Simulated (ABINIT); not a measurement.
Set up this calculation in ABINIT 10.8.3 (patched build), as the native input.

- Task: equation of state
- Functional: PBE
- Potentials or basis: JTH PAW PBE v2.0
- Cutoff: 517 eV
- k mesh: 9 × 9 × 7
- Occupations: fermi-dirac, width 0.05 eV
- Spin: no spin polarisation
- Fine-grid cutoff: 1034.03 eV

MgSi:

```
CELL_PARAMETERS angstrom
2.90839 0.00000 0.00000
0.00000 2.90839 0.00000
0.00000 0.00000 4.10343
ATOMIC_POSITIONS crystal
Si 0.50000 0.50000 0.50000
Mg 0.00000 0.00000 0.00000
```

The cell comes from a database or a generator and needn't be the stable form of this composition.

These files were run (other wordings do the same):

run.abi

```
# Datasets: one volume each
ndtset 7
getwfk -1
scalecart1 3*0.9795861087
scalecart2 3*0.9864848297
scalecart3 3*0.9932883884
scalecart4 3*1.0000000000
scalecart5 3*1.0066227096
scalecart6 3*1.0131594038
scalecart7 3*1.0196128224

# Pseudopotentials
pp_dirpath "./"
pseudos "Si.GGA_PBE-JTH.xml, Mg.GGA_PBE-JTH.xml"

# Structure
acell 5.4960681225 5.4960681225 7.7543532024
rprim
     1.0000000000     0.0000000000     0.0000000000
     0.0000000000     1.0000000000     0.0000000000
     0.0000000000     0.0000000000     1.0000000000
ntypat 2
znucl 14 12
natom 2
typat 1 2
xred
     0.5000000000     0.5000000000     0.5000000000
     0.0000000000     0.0000000000     0.0000000000

# Plane-wave basis
ecut 19.0
pawecutdg 38.0
pawxcdev 0

# k points
kptopt 1
ngkpt 9 9 7
nshiftk 1
shiftk 0.0 0.0 0.0

# Exchange and correlation
ixc 11

# Bands and occupations
nband 11
occopt 3
tsmear 0.05 eV

# SCF cycle
nstep 100
tolvrs 1.0e-9

# Output
iomode 3
prtwf 1
prtden 0
prteig 0
prtebands 0
enunit 1
```

Potentials or basis: JTH PAW PBE v2.0.

Command:

```sh
$ abinit run.abi > log 2>&1
```

It gave:

```json
{
  "Equilibrium volume": "17.39 Å³/atom",
  "Bulk modulus at fixed shape and positions": "63 GPa",
  "Pressure derivative of the bulk modulus": "4.3"
}
```

Caveat: pressures at fixed basis lie under the slope of the energies; the cell was scaled at fixed shape and fractional positions, which overstates the stiffness of a crystal with free parameters, most of all of layers and chains.

Run time: 110 s on 1 thread of Intel(R) Xeon(R) Platinum 8488C (Sapphire Rapids) (shared host), peak memory 0.13 GiB.
